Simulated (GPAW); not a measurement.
# AlAu in GPAW: convergence with k mesh

Crystal: AlAu.

```
Au Al
1.0
     3.22394    0.00000    0.00000
     0.00000    3.22394    0.00000
     0.00000    0.00000    3.22394
Au Al
1 1
Direct
  0.49221 0.49701 0.49416
  0.99426 0.00878 0.00983
```

The cell comes from a database or a generator and needn't be the stable form of this composition.

The cell isn't the ideal one: atoms moved at random, drawn with an rms of 0.05 Å.

- Program: GPAW 26.7.0
- Task: convergence study
- Functional: PBE
- Potentials or basis: GPAW PAW data sets (gpaw-data 1.2.1)
- Cutoff: 600 eV
- Basis: pw
- k mesh: 2 × 2 × 2
- Occupations: fermi-dirac, width 0.05 eV
- Spin: no spin polarisation

These are the settings of the first run; the series varies k mesh, with any setting tied to it.

Hardware: 1 thread of Arm Neoverse V1 (shared host).

| k mesh | energy less the tightest run, at zero smearing (meV/atom) | pressure (GPa) | largest force (eV/Å) | SCF cycles | CPU time (s) | peak memory (GiB) |
| --- | --- | --- | --- | --- | --- | --- |
| 2 × 2 × 2 | -97.07 | 1.01 | 0.184 | 10 | 4.1 | 0.13 |
| 3 × 3 × 3 | 191.29 | 3.07 | 0.157 | 10 | 5.8 | 0.13 |
| 4 × 4 × 4 | 35.46 | -2.31 | 0.119 | 10 | 11 | 0.15 |
| 5 × 5 × 5 | 19.48 | 1.96 | 0.122 | 10 | 19 | 0.16 |
| 6 × 6 × 6 | -15.28 | 0.06 | 0.127 | 10 | 31 | 0.19 |
| 8 × 8 × 8 | 6.27 | 0.18 | 0.107 | 10 | 68 | 0.28 |
| 9 × 9 × 9 | 0.00 | -0.01 | 0.114 | 10 | 93 | 0.34 |

Not settled before the last step: the energy (to 1 meV/atom), the pressure (to 0.1 GPa), the largest force (to 0.005 eV/Å). Meshes of other sizes hit other points, so gaps and Fermi surfaces needn't settle smoothly. The tightest run that finished is the yardstick and may itself not be fully converged.

Caveat, for the tightest run too: with these Cu and Au data sets, volumes or pressures lay over 1.5 % or 2 GPa off other programs in two to four cells of ten. Spin-orbit coupling is left out, which matters for the levels of Au.
